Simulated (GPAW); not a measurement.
Input of a GPAW 26.7.0 run:

File run.py:

```python
from ase import Atoms
from ase.calculators.mixing import SumCalculator
from ase.filters import FrechetCellFilter
from ase.io import write
from ase.optimize import BFGS
from dftd3.ase import DFTD3
from gpaw import GPAW, PW, setup_paths

setup_paths.insert(0, '.')

atoms = Atoms(['W', 'W', 'W', 'Co'],
              cell=[[3.907351, 0.0, 0.0],
                    [0.0, 3.907351, 0.0],
                    [0.0, 0.0, 3.907351]],
              scaled_positions=[[0.5, 0.5, 0.0],
                                [0.5, 0.0, 0.5],
                                [0.0, 0.5, 0.5],
                                [0.0, 0.0, 0.0]],
              pbc=True)
atoms.set_initial_magnetic_moments([0.0, 0.0, 0.0, 2.0])

calc = GPAW(mode=PW(600),
            xc='PBEsol',
            kpts={'size': (5, 5, 5), 'gamma': True},
            occupations={'name': 'fermi-dirac', 'width': 0.05},
            nbands=46,
            convergence={'density': 1e-05, 'forces': 0.0001},
            maxiter=150,
            txt='gpaw.txt')
atoms.calc = SumCalculator([calc, DFTD3(method='pbesol', damping='d3zero')])
opt = BFGS(FrechetCellFilter(atoms), trajectory='relax.traj', logfile='-')
done = opt.run(fmax=0.02, steps=60)
calc.write('gs.gpw')
write('result.traj', atoms)
print('Converged:', done)
print('Cell:', atoms.cell.cellpar().round(4))
print('Volume:', round(atoms.get_volume(), 4))
print(atoms.get_scaled_positions().round(5))
```

Potentials or basis: PAW data sets generated in the run's folder for this functional, pw.

Launch:

```bash
$ gpaw-setup -f PBEsol Co W
$ OMP_NUM_THREADS=1 python run.py
```

(1) What does it give for the site moments?

(2) What does it give for the space group after relaxing (to 0.05 Å)?

## Answers

(1) W +0.05; Co +0.63 μB.

(2) Pm-3m (No. 221).

Caveat: each step starts from the last one's moments, so a moment once lost doesn't come back; the real-space grid changes only in steps as the cell moves.

Run time: the PBEsol+D3 cell relaxation behind this (4 atoms in its input) needed 4.1 min of wall time on one thread of Arm Neoverse V1. The host was shared, so the time is rough.
